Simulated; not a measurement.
Nudged elastic band run: Si6O11

Input:

```yaml
crystal:
  lattice:
    - [7.300551, 0.0, 0.0]
    - [-3.650275, 6.322462, 0.0]
    - [0.0, 0.0, 7.005124]
  atoms:
    - { symbol: Si, position: [0.54199958, 0.77020434, 0.41742071] }
    - { symbol: Si, position: [0.46883711, 0.23348327, 0.91724953] }
    - { symbol: Si, position: [0.22697211, 0.47074134, 0.74553387] }
    - { symbol: Si, position: [0.76557582, 0.26111558, 0.54929571] }
    - { symbol: Si, position: [0.76537733, 0.50260382, 0.28531444] }
    - { symbol: Si, position: [0.22679774, 0.75451175, 0.0892541] }
    - { symbol: O, position: [0.61707522, 0.37186474, 0.09877858] }
    - { symbol: O, position: [0.00665614, 0.66905234, 0.20914543] }
    - { symbol: O, position: [0.68303924, 0.65889853, 0.37061471] }
    - { symbol: O, position: [0.31647621, 0.3233355, 0.83725882] }
    - { symbol: O, position: [0.61715555, 0.24331414, 0.73579734] }
    - { symbol: O, position: [0.17783811, 0.58788635, 0.91757307] }
    - { symbol: O, position: [0.31628784, -0.0087526, -0.0028748] }
    - { symbol: O, position: [0.00693494, 0.33631767, 0.62546127] }
    - { symbol: O, position: [0.40012759, 0.74928019, 0.23122099] }
    - { symbol: O, position: [0.4003562, 0.64970941, 0.60386724] }
    - { symbol: O, position: [0.68362387, 0.02256223, 0.46398598] }
basis:
  ecutwfc: 420.0
kpoints:
  mp_grid: { grid: [2, 2, 2] }
hamiltonian:
  xc: pbe
  dispersion: d3bj
  pseudopotentials: { kind: paw, paw: { folder: soft_1 } }
scf:
  occupations: { method: gaussian, width: 0.02 }
  lower_state_search: "off"
neb:
  images: 5
  f_tol: 0.05
  initial_path: linear
  max_iterations: 51
  spring: 2.0
  final_atoms:
    - { symbol: Si, position: [0.52955115, 0.76928117, 0.42490167] }
    - { symbol: Si, position: [0.47044886, 0.23973002, 0.90843167] }
    - { symbol: Si, position: [0.19218023, 0.44155171, 0.73674665] }
    - { symbol: Si, position: [0.80781977, 0.2493715, 0.59658668] }
    - { symbol: Si, position: [0.76862326, 0.53265316, 0.25677212] }
    - { symbol: Si, position: [0.23137676, 0.76402991, 0.07656121] }
    - { symbol: O, position: [0.59597458, 0.3860372, 0.09377285] }
    - { symbol: O, position: [2.0e-08, 0.69942793, 0.16666667] }
    - { symbol: O, position: [0.67450473, 0.66708293, 0.36218127] }
    - { symbol: O, position: [0.30777282, 0.30752575, 0.80976528] }
    - { symbol: O, position: [0.6526164, 0.26431982, 0.75813414] }
    - { symbol: O, position: [0.19034173, 0.57906567, 0.92222457] }
    - { symbol: O, position: [0.32549528, -0.0074218, -0.02884793] }
    - { symbol: O, position: [-0.1903417, 0.38872395, 0.41110876] }
    - { symbol: O, position: [0.40402543, 0.79006262, 0.23956049] }
    - { symbol: O, position: [0.34738361, 0.61170342, 0.57519919] }
    - { symbol: O, position: [0.69222717, -0.00024707, 0.52356806] }
  order_check: true
```

Command:

```bash
$ dft run input.yaml --threads 1 --pin off --max-ram 3072MiB --backend cpu --events-out ev --progress --plain --runs-dir out
```

Output, in part (warnings, iteration lines):

```
NEB end point (image 0): max|allowed force component| = 4.052e-3 eV/Å (the criterion of neb.relax_end_points is 1.000e-2)
NEB end point (image 6): max|allowed force component| = 1.212e-2 eV/Å (the criterion of neb.relax_end_points is 1.000e-2)
NEB iter   1: max|band force component| = 1.537e2 eV/Å  barrier→ = 41.5008 eV  barrier← = 41.3500 eV  Δτ_max = 0.1994 Å  (74 SCF iters)
NEB iter   2: max|band force component| = 4.845e1 eV/Å  barrier→ = 13.8151 eV  barrier← = 13.6643 eV  Δτ_max = 0.1169 Å  (47 SCF iters)
NEB iter   3: max|band force component| = 2.732e1 eV/Å  barrier→ = 8.7988 eV  barrier← = 8.6480 eV  Δτ_max = 0.1367 Å  (43 SCF iters)
NEB iter   4: max|band force component| = 1.222e1 eV/Å  barrier→ = 5.6747 eV  barrier← = 5.5239 eV  Δτ_max = 0.0941 Å  (44 SCF iters)
NEB iter   5: max|band force component| = 5.579e0 eV/Å  barrier→ = 4.6606 eV  barrier← = 4.5099 eV  Δτ_max = 0.1223 Å  (39 SCF iters)
NEB iter   6: max|band force component| = 2.041e0 eV/Å  barrier→ = 4.3196 eV  barrier← = 4.1688 eV  Δτ_max = 0.1220 Å  (40 SCF iters)
NEB iter   7: max|band force component| = 8.340e-1 eV/Å  barrier→ = 4.2374 eV  barrier← = 4.0867 eV  Δτ_max = 0.1491 Å  (39 SCF iters)
NEB iter   8: max|band force component| = 1.193e0 eV/Å  barrier→ = 4.2152 eV  barrier← = 4.0645 eV  Δτ_max = 0.0759 Å  (41 SCF iters)
[... lines left out ...]
NEB iter  51: max|band force component| = 6.449e-1 eV/Å  barrier→ = 3.8690 eV  barrier← = 3.7183 eV  CI = image 3  Δτ_max = 0.2000 Å  (38 SCF iters)
Error: NEB band did not converge after 51 iterations: max|band force component| = 6.45e-1 eV/Å (threshold 5.0e-2); raise `neb.max_iterations` in a new run, which can start from the last band evaluated (`neb.initial_path`, with `crystal.atoms` and `neb.final_atoms` set to its first and last images), …
```

It did not converge within its limit. The band didn't meet its force threshold, so its energies are provisional: the largest band force was still 0.64 eV/Å, and over the last iterations the top moved between 3.87 and 4.04 eV.

Final band (atoms are numbered from 1 in the order of the input):

```csv
image,path coordinate (Å),energy (eV),Si3–O14 (Å),Si5–O14 (Å)
0,0.00,0.00,1.64,3.52
1,0.88,0.36,1.70,3.19
2,1.75,3.37,2.52,2.41
3,2.63,3.87,3.48,1.69
4,3.54,3.04,3.36,1.64
5,4.45,0.44,3.38,1.62
6,5.36,0.15,3.47,1.64
```

Run time: 31 min on 1 thread of Arm Neoverse V2, on a shared host, peak memory 0.86 GiB.
